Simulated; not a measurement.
# AlH3O3: single points with varied inputs

Aim: run AlH3O3 under a spread of inputs, and see what each costs and gives.

The runs use an electronic-structure code, Gaussian basis; the settings change from run to run.

### Step 1. The molecule

The structure was relaxed beforehand with PBE0-D4 in a triple-zeta def2 set.

SMILES `[OH][Al]([OH])[OH]`, 7 atoms, charge 0, spin multiplicity 1.

Atoms are counted from 1 here; the program's logs count them from 0.

Bond lengths: O1–Al2 1.689 Å, O1–H5 0.956 Å, Al2–O3 1.689 Å, Al2–O4 1.689 Å, O3–H6 0.956 Å, O4–H7 0.956 Å. Angles: Al2–O1–H5 122.4°, O1–Al2–O3 120.0°, O1–Al2–O4 120.0°, O3–Al2–O4 120.0°, Al2–O3–H6 122.4°, Al2–O4–H7 122.5°.

Coordinates:

```xyz
7
charge 0, multiplicity 1
O    -1.64559    0.18972   -0.28211
Al    0.00865   -0.00975   -0.00650
O     0.66439    0.36588    1.50386
O     1.00722   -0.58490   -1.24113
H    -2.24209    0.51251    0.39096
H     1.59474    0.26648    1.69778
H     0.67378   -0.80794   -2.10836
```

### Step 2. wB97/aug-pcseg-2

Set apart from the defaults: density fitting with def2-universal-jkfit.

in.yaml reads:

```yaml
crystal:
  periodic: [false, false, false]
  atoms:
    - {symbol: O, position_ang: [-1.645590, 0.189716, -0.282109]}
    - {symbol: Al, position_ang: [0.008653, -0.009750, -0.006502]}
    - {symbol: O, position_ang: [0.664391, 0.365882, 1.503863]}
    - {symbol: O, position_ang: [1.007216, -0.584896, -1.241127]}
    - {symbol: H, position_ang: [-2.242094, 0.512514, 0.390957]}
    - {symbol: H, position_ang: [1.594742, 0.266478, 1.697777]}
    - {symbol: H, position_ang: [0.673782, -0.807943, -2.108357]}
basis:
  gaussian: {orbitals: aug-pcseg-2, fitting: {mean_field: def2-universal-jkfit}}
hamiltonian: {xc: {name: wB97}}
```

Started as:

```console
dft run in.yaml --threads 4 --pin off --events-out ev --progress --plain --max-ram 10444MiB
```

The log of the run:

```text
Functional definition: wB97
  name "wB97"
  cite "Chai & Head-Gordon, J. Chem. Phys. 128, 084106 (2008) doi:10.1063/1.2834918"
  cite "Becke, J. Chem. Phys. 107, 8554 (1997) doi:10.1063/1.475007"
  parameter omega = 0.4/bohr
  parameter cx1 = 1.13116
  parameter cx2 = -2.74915
  parameter cx3 = 12.0900
  parameter cx4 = -5.71642
  parameter css1 = -2.55352
  parameter css2 = 11.8926
  parameter css3 = -26.9452
  parameter css4 = 17.0927
  parameter cos1 = 3.99051
  parameter cos2 = -17.0066
  parameter cos3 = 1.07292
  parameter cos4 = 8.88211
  # The coefficients of nought are those of the uniform gas.
  exchange = spin_sum(e_x_unif_sr(omega)*poly(b97_u_x, 1, cx1, cx2, cx3, cx4)) + exact_x_lr(omega)
  correlation = spin_sum(e_c_pw_same_spin*poly(b97_u_same, 1, css1, css2, css3, css4))
      + integral(e_c_pw_opposite_spin*poly(b97_u_opposite, 1, cos1, cos2, cos3, cos4))
413 factors; integrals over basis functions are off by at most 9.2e-1 eV
413 factors; integrals over basis functions are off by at most 4.8e-2 eV
mean field evaluation 1: about -12782.1329 eV, gradient 8.6e1 eV
mean field evaluation 2: about -12780.1525 eV, gradient 9.4e1 eV
mean field evaluation 4: about -12793.7948 eV, gradient 7.3e-1 eV
mean field evaluation 8: about -12793.7966 eV, gradient 4.2e-2 eV
mean field evaluation 16: about -12793.7966 eV, gradient 9.5e-6 eV
mean field -12793.79662102 eV, -470.1633538756 hartree, gradient 9.5e-6 eV, S^2 0.000000; 0 other end points of the search recorded, 0 dependent functions left out
reference -12793.79660159 eV, -470.1633531615 hartree; 20, 20 occupied and 237, 237 virtual orbitals, 413 factors
Total energy: -12793.79660159 eV, -470.1633531615 hartree
```

Wall time 3.8 s (4 threads of Intel Xeon Platinum 8375C at 2.90GHz, shared host); peak memory 0.52 GiB.

### Step 3. revPBE/def2-TZVPP

Changes to in.yaml since step 2:

```diff
@@ -11,3 +11,3 @@
 basis:
-  gaussian: {orbitals: aug-pcseg-2, fitting: {mean_field: def2-universal-jkfit}}
-hamiltonian: {xc: {name: wB97}}
+  gaussian: {orbitals: def2-TZVPP}
+hamiltonian: {xc: {name: revPBE}}
```

Same command.

The log of the run:

```text
Functional definition: revPBE
  name "revPBE"
  cite "Zhang & Yang, Phys. Rev. Lett. 80, 890 (1998) doi:10.1103/PhysRevLett.80.890"
  cite "Perdew, Burke & Ernzerhof, Phys. Rev. Lett. 77, 3865 (1996) doi:10.1103/PhysRevLett.77.3865"
  parameter kappa = 1.245
  parameter beta = 0.06672455060314922
  exchange = pbe_x(kappa = kappa, mu = beta*pi^2/3)
  correlation = pbe_c(beta = beta)
899 factors; their error is unknown
mean field evaluation 1: about -12771.4928 eV, gradient 1.1e2 eV
mean field evaluation 2: about -12686.6944 eV, gradient 2.3e2 eV
mean field evaluation 4: about -12791.1258 eV, gradient 3.4e0 eV
mean field evaluation 8: about -12791.1471 eV, gradient 9.0e-2 eV
mean field evaluation 16: about -12791.1409 eV, gradient 4.6e-5 eV
mean field -12791.14088105 eV, -470.0657572319 hartree, gradient 4.6e-5 eV, S^2 0.000000; 0 other end points of the search recorded, 0 dependent functions left out
reference -12791.14093240 eV, -470.0657591189 hartree; 20, 20 occupied and 157, 157 virtual orbitals, 899 factors
Total energy: -12791.14093240 eV, -470.0657591189 hartree
```

Wall time 0.85 s (4 threads of Intel Xeon Platinum 8375C at 2.90GHz, shared host).

### Step 4. CAM-B3LYP/def2-SVP

Options: a point charge of 0.50 e beside it, D3(BJ) dispersion.

Changes to in.yaml since step 3:

```diff
@@ -11,3 +11,3 @@
 basis:
-  gaussian: {orbitals: def2-TZVPP}
-hamiltonian: {xc: {name: revPBE}}
+  gaussian: {orbitals: def2-SVP, point_charges: [{charge: 0.50, position_ang: [6.148, 0.699, -0.800]}]}
+hamiltonian: {xc: {name: CAM-B3LYP}, dispersion: d3bj}
```

The command is unchanged.

The log of the run, cut to the lines that bear on the results:

```text
Functional definition: CAM-B3LYP
  name "CAM-B3LYP"
  cite "Yanai, Tew & Handy, Chem. Phys. Lett. 393, 51 (2004) doi:10.1016/j.cplett.2004.06.011"
  cite "Iikura, Tsuneda, Yanai & Hirao, J. Chem. Phys. 115, 3540 (2001) doi:10.1063/1.1383587"
  cite "Becke, Phys. Rev. A 38, 3098 (1988) doi:10.1103/PhysRevA.38.3098"
  cite "Lee, Yang & Parr, Phys. Rev. B 37, 785 (1988) doi:10.1103/PhysRevB.37.785"
  cite "Vosko, Wilk & Nusair, Can. J. Phys. 58, 1200 (1980) doi:10.1139/p80-159"
[...]
  # Exact exchange under (alpha + beta erf(omega r))/r, Becke's under what is left of 1/r.
[...]
829 factors; their error is unknown
216 factors; integrals over basis functions are off by at most 8.4e-6 eV
[...]
mean field -12782.53796974 eV, -469.7496060726 hartree, gradient 3.8e-5 eV, S^2 0.000000; 0 other end points of the search recorded, 0 dependent functions left out
reference -12782.53807443 eV, -469.7496099197 hartree; 20, 20 occupied and 55, 55 virtual orbitals, 829 factors
Total energy: -12782.61097262 eV, -469.7522888788 hartree
```

Run time: 0.5 s. Hardware: 4 threads of Intel Xeon Platinum 8375C at 2.90GHz, shared host.

### Step 5. BCCD(T)/def2-SVP

Set apart from the defaults: correlated electrons set to all, high accuracy.

Changes to in.yaml since step 4:

```diff
@@ -11,3 +11,5 @@
 basis:
-  gaussian: {orbitals: def2-SVP, point_charges: [{charge: 0.50, position_ang: [6.148, 0.699, -0.800]}]}
-hamiltonian: {xc: {name: CAM-B3LYP}, dispersion: d3bj}
+  gaussian: {orbitals: def2-SVP}
+hamiltonian: {xc: {name: HF}}
+correlation: {method: bccd_t, electrons: all}
+accuracy: high
```

Same command.

The log of the run, cut to the lines that bear on the results:

```text
Functional definition: HF
  name "HF"
  cite "Fock, Z. Phys. 61, 126 (1930) doi:10.1007/BF01340294"
  parent pbe
[...]
1557 factors; integrals over basis functions are off by at most 9.7e-9 eV
[...]
mean field -12739.53998922 eV, -468.1694594335 hartree, gradient 2.2e-8 eV, S^2 0.000000; 0 other end points of the search recorded, 0 dependent functions left out
reference -12739.53998922 eV, -468.1694594335 hartree; 20, 20 occupied and 55, 55 virtual orbitals, 1557 factors
second order -17.43358966 eV of doubles, -0.00000000 eV of singles
cycle   1  -17.42458360 eV  change    9.0e-3 eV  update   8.8e-2
[...]
cycle  20  -17.81827131 eV  change    1.7e-9 eV  update  9.4e-10
perturbative correction -0.36506530 eV, -0.0134159022 hartree
Total energy: -12757.72332583 eV, -468.8376847287 hartree
```

It took 7 s on 4 threads of Intel Xeon Platinum 8375C at 2.90GHz, shared host; peak memory 0.65 GiB.

### Step 6. r2SCAN50/cc-pVTZ

Set apart from the defaults: multiplicity 3, coordinates scaled by 0.96, a grid of angular degree 23, D3(BJ) with three-body dispersion.

in.yaml reads:

```yaml
crystal:
  periodic: [false, false, false]
  atoms:
    - {symbol: O, position_ang: [-1.579766, 0.182127, -0.270825]}
    - {symbol: Al, position_ang: [0.008307, -0.009360, -0.006242]}
    - {symbol: O, position_ang: [0.637815, 0.351247, 1.443708]}
    - {symbol: O, position_ang: [0.966928, -0.561501, -1.191482]}
    - {symbol: H, position_ang: [-2.152411, 0.492014, 0.375319]}
    - {symbol: H, position_ang: [1.530952, 0.255819, 1.629866]}
    - {symbol: H, position_ang: [0.646831, -0.775625, -2.024023]}
basis:
  gaussian: {orbitals: cc-pVTZ, final_grid: {core_spheres: 8, valence_spheres: 7, degree: 23}}
magnetization: {spin_polarized: true, initial_magnetization: 2}
hamiltonian: {xc: {name: r2SCAN50}, dispersion: d3bjatm}
```

Launched as before.

The log of the run, cut to the lines that bear on the results:

```text
Functional definition: r2SCAN50
  name "r2SCAN50"
  cite "Bursch, Neugebauer, Ehlert & Grimme, J. Chem. Phys. 156, 134105 (2022) doi:10.1063/5.0086040"
  cite "Furness, Kaplan, Ning, Perdew & Sun, J. Phys. Chem. Lett. 11, 8208 (2020) doi:10.1021/acs.jpclett.0c02405"
  cite "Furness, Kaplan, Ning, Perdew & Sun, J. Phys. Chem. Lett. 11, 9248 (2020) doi:10.1021/acs.jpclett.0c03077"
  parent r2scan
[...]
1069 factors; their error is unknown
[...]
mean field -12780.94187131 eV, -469.6909505370 hartree, gradient 3.5e-5 eV, S^2 2.004167; 4 other end points of the search recorded, 0 dependent functions left out
reference -12780.94188111 eV, -469.6909508972 hartree; 21, 19 occupied and 145, 147 virtual orbitals, 1069 factors
Total energy: -12780.97413092 eV, -469.6921360561 hartree
```

Run time: 4.3 s. Hardware: 4 threads of Intel Xeon Platinum 8375C at 2.90GHz, shared host; peak memory 0.59 GiB.

⟨S²⟩ 2.004.

### Step 7. BLYP/def2-SVP

This run has a grid of angular degree 11, D3(BJ) dispersion.

in.yaml reads:

```yaml
crystal:
  periodic: [false, false, false]
  atoms:
    - {symbol: O, position_ang: [-1.645590, 0.189716, -0.282109]}
    - {symbol: Al, position_ang: [0.008653, -0.009750, -0.006502]}
    - {symbol: O, position_ang: [0.664391, 0.365882, 1.503863]}
    - {symbol: O, position_ang: [1.007216, -0.584896, -1.241127]}
    - {symbol: H, position_ang: [-2.242094, 0.512514, 0.390957]}
    - {symbol: H, position_ang: [1.594742, 0.266478, 1.697777]}
    - {symbol: H, position_ang: [0.673782, -0.807943, -2.108357]}
basis:
  gaussian: {orbitals: def2-SVP, final_grid: {core_spheres: 5, valence_spheres: 4, degree: 11}}
hamiltonian: {xc: {name: BLYP}, dispersion: d3bj}
output: {forces: true}
```

The command is unchanged.

The log of the run, cut to the lines that bear on the results:

```text
Functional definition: BLYP
  name "BLYP"
  cite "Becke, Phys. Rev. A 38, 3098 (1988) doi:10.1103/PhysRevA.38.3098"
  cite "Lee, Yang & Parr, Phys. Rev. B 37, 785 (1988) doi:10.1103/PhysRevB.37.785"
[...]
796 factors; their error is unknown
[...]
mean field -12783.21195035 eV, -469.7743744030 hartree, gradient 1.1e-5 eV, S^2 0.000000; 0 other end points of the search recorded, 0 dependent functions left out
[...]
reference -12783.21230927 eV, -469.7743875931 hartree; 20, 20 occupied and 55, 55 virtual orbitals, 796 factors
Total energy: -12783.40803123 eV, -469.7815802425 hartree
Atom 0 at    -1.645590     0.189716    -0.282109 Å, force    -0.091451    -0.203917    -0.676886 eV/Å
Atom 1 at     0.008653    -0.009750    -0.006502 Å, force     0.027757     0.016113     0.064901 eV/Å
Atom 2 at     0.664391     0.365882     1.503863 Å, force    -0.383144     0.204983     0.424897 eV/Å
Atom 3 at     1.007216    -0.584896    -1.241127 Å, force     0.634942    -0.015639     0.294218 eV/Å
Atom 4 at    -2.242094     0.512514     0.390957 Å, force    -0.624157     0.298078     0.582040 eV/Å
Atom 5 at     1.594742     0.266478     1.697777 Å, force     0.685228    -0.055484     0.197980 eV/Å
Atom 6 at     0.673782    -0.807943    -2.108357 Å, force    -0.249174    -0.244134    -0.887151 eV/Å
Dipole moment:     0.001134     0.000220     0.000723 e Å
```

Wall time 0.3 s (4 threads of Intel Xeon Platinum 8375C at 2.90GHz, shared host).

Largest force 0.953 eV/Å, dipole 0.01 D.

### Step 8. SVWN5/cc-pVTZ

Options: high accuracy.

Changes to in.yaml since step 7:

```diff
@@ -11,4 +11,4 @@
 basis:
-  gaussian: {orbitals: def2-SVP, final_grid: {core_spheres: 5, valence_spheres: 4, degree: 11}}
-hamiltonian: {xc: {name: BLYP}, dispersion: d3bj}
-output: {forces: true}
+  gaussian: {orbitals: cc-pVTZ}
+hamiltonian: {xc: {name: SVWN5}}
+accuracy: high
```

Launched as before.

The log of the run:

```text
Functional definition: SVWN5
  name "SVWN5"
  cite "Dirac, Proc. Camb. Phil. Soc. 26, 376 (1930) doi:10.1017/S0305004100016108"
  cite "Slater, Phys. Rev. 81, 385 (1951) doi:10.1103/PhysRev.81.385"
  cite "Vosko, Wilk & Nusair, Can. J. Phys. 58, 1200 (1980) doi:10.1139/p80-159"
  exchange = slater_x
  correlation = vwn5_c
2857 factors; integrals over basis functions are off by at most 8.3e-9 eV
mean field evaluation 1: about -12702.5932 eV, gradient 1.1e2 eV
mean field evaluation 2: about -12618.7705 eV, gradient 2.3e2 eV
mean field evaluation 4: about -12721.9286 eV, gradient 4.6e0 eV
mean field evaluation 8: about -12721.9718 eV, gradient 7.4e-2 eV
mean field evaluation 16: about -12721.9718 eV, gradient 2.5e-6 eV
mean field -12721.97179328 eV, -467.5238401410 hartree, gradient 3.0e-8 eV, S^2 0.000000; 0 other end points of the search recorded, 0 dependent functions left out
reference -12721.97179744 eV, -467.5238402938 hartree; 20, 20 occupied and 146, 146 virtual orbitals, 2857 factors
Total energy: -12721.97179744 eV, -467.5238402938 hartree
```

Run time: 2.3 s. Hardware: 4 threads of Intel Xeon Platinum 8375C at 2.90GHz, shared host; peak memory 0.58 GiB.

### Step 9. wPBEh/def2-SVP

Set apart from the defaults: a point charge of 2.00 e beside it, relativity set to scalar.

Changes to in.yaml since step 8:

```diff
@@ -11,4 +11,4 @@
 basis:
-  gaussian: {orbitals: cc-pVTZ}
-hamiltonian: {xc: {name: SVWN5}}
-accuracy: high
+  gaussian: {orbitals: def2-SVP, point_charges: [{charge: 2.00, position_ang: [5.782, -0.937, 0.004]}]}
+hamiltonian: {xc: {name: wPBEh}, pseudopotentials: {relativity: scalar}}
+output: {forces: true}
```

Launched as before.

The log of the run, cut to the lines that bear on the results:

```text
Functional definition: wPBEh
  name "wPBEh"
  cite "Heyd, Scuseria & Ernzerhof, J. Chem. Phys. 118, 8207 (2003) doi:10.1063/1.1564060"
  cite "Krukau, Vydrov, Izmaylov & Scuseria, J. Chem. Phys. 125, 224106 (2006) doi:10.1063/1.2404663"
  cite "Heyd & Scuseria, J. Chem. Phys. 120, 7274 (2004) doi:10.1063/1.1668634"
  cite "Ernzerhof & Perdew, J. Chem. Phys. 109, 3313 (1998) doi:10.1063/1.476928"
  cite "Perdew, Burke & Ernzerhof, Phys. Rev. Lett. 77, 3865 (1996) doi:10.1103/PhysRevLett.77.3865"
  parent pbe
[...]
701 factors; integrals over basis functions are off by at most 9.1e-4 eV
73 factors; integrals over basis functions are off by at most 3.7e-7 eV
[...]
mean field -12790.48900075 eV, -470.0418010729 hartree, gradient 2.0e-5 eV, S^2 0.000000; 0 other end points of the search recorded, 0 dependent functions left out
[...]
reference -12790.48903691 eV, -470.0418024017 hartree; 20, 20 occupied and 55, 55 virtual orbitals, 701 factors
Total energy: -12790.48903691 eV, -470.0418024017 hartree
Relativity: scalar
Atom 0 at    -1.645590     0.189716    -0.282109 Å, force     0.519666    -0.123523    -0.111351 eV/Å
Atom 1 at     0.008653    -0.009750    -0.006502 Å, force    -1.369538     0.198941    -0.082835 eV/Å
Atom 2 at     0.664391     0.365882     1.503863 Å, force     0.561310    -0.066819     0.062707 eV/Å
Atom 3 at     1.007216    -0.584896    -1.241127 Å, force     1.006989    -0.133309     0.088950 eV/Å
Atom 4 at    -2.242094     0.512514     0.390957 Å, force    -0.282871     0.087088     0.119175 eV/Å
Atom 5 at     1.594742     0.266478     1.697777 Å, force    -0.083426     0.088072     0.251108 eV/Å
Atom 6 at     0.673782    -0.807943    -2.108357 Å, force    -0.239053    -0.035316    -0.226304 eV/Å
Dipole moment:    -0.226891     0.034668    -0.008439 e Å
```

It took 0.75 s on 4 threads of Intel Xeon Platinum 8375C at 2.90GHz, shared host.

Largest force 1.386 eV/Å, dipole 1.10 D.

### Step 10. wB97/pcseg-2


in.yaml reads:

```yaml
crystal:
  periodic: [false, false, false]
  atoms:
    - {symbol: O, position_ang: [-1.625648, 0.242750, -0.231277]}
    - {symbol: Al, position_ang: [0.018187, -0.070635, 0.017807]}
    - {symbol: O, position_ang: [0.624737, 0.317534, 1.455668]}
    - {symbol: O, position_ang: [1.002645, -0.525903, -1.243918]}
    - {symbol: H, position_ang: [-2.226483, 0.561228, 0.343020]}
    - {symbol: H, position_ang: [1.641520, 0.266268, 1.660459]}
    - {symbol: H, position_ang: [0.684879, -0.838785, -2.054279]}
basis:
  gaussian: {orbitals: pcseg-2}
hamiltonian: {xc: {name: wB97}}
```

The command is unchanged.

The log of the run, cut to the lines that bear on the results:

```text
Functional definition: wB97
  name "wB97"
  cite "Chai & Head-Gordon, J. Chem. Phys. 128, 084106 (2008) doi:10.1063/1.2834918"
  cite "Becke, J. Chem. Phys. 107, 8554 (1997) doi:10.1063/1.475007"
[...]
  # The coefficients of nought are those of the uniform gas.
[...]
      + integral(e_c_pw_opposite_spin*poly(b97_u_opposite, 1, cos1, cos2, cos3, cos4))
878 factors; their error is unknown
270 factors; integrals over basis functions are off by at most 1.9e-4 eV
[...]
mean field -12793.23777219 eV, -470.1428165600 hartree, gradient 1.3e-5 eV, S^2 0.000000; 0 other end points of the search recorded, 0 dependent functions left out
reference -12793.23776049 eV, -470.1428161301 hartree; 20, 20 occupied and 146, 146 virtual orbitals, 878 factors
Total energy: -12793.23776049 eV, -470.1428161301 hartree
```

Run time: 1.8 s. Hardware: 4 threads of Intel Xeon Platinum 8375C at 2.90GHz, shared host; peak memory 0.26 GiB.

### Step 11. All runs side by side

```tsv
level	charge	multiplicity	geometry	functions	energy (eV)	time
wB97/aug-pcseg-2	0	1	relaxed	257	-12793.797	3.8 s
revPBE/def2-TZVPP	0	1	relaxed	177	-12791.141	0.85 s
CAM-B3LYP/def2-SVP	0	1	relaxed, point charge	75	-12782.611	0.5 s
BCCD(T)/def2-SVP	0	1	relaxed	75	-12757.723	7 s
r2SCAN50/cc-pVTZ	0	3	scaled	166	-12780.974	4.3 s
BLYP/def2-SVP	0	1	relaxed	75	-12783.408	0.3 s
SVWN5/cc-pVTZ	0	1	relaxed	166	-12721.972	2.3 s
wPBEh/def2-SVP	0	1	relaxed, point charge	75	-12790.489	0.75 s
wB97/pcseg-2	0	1	shaken	166	-12793.238	1.8 s
```

### Step 12. What came out

```
                                         quantity                  value
                                             runs                      9
                                         quickest   BLYP/def2-SVP, 0.3 s
                                          slowest  BCCD(T)/def2-SVP, 7 s
spread of total energies, same state and geometry                71.8 eV
```

What this shows: Run time spans a factor of 23, from BLYP/def2-SVP to BCCD(T)/def2-SVP. The jobs differ in tasks and options as well as level. Total energies at one charge and spin differ by 72 eV between levels, so only differences within one level mean anything. At the PBE0-D4/def2-TZVP geometry and in the same state, runs without warnings or point charges leave forces up to 0.95 eV/Å (BLYP/def2-SVP).
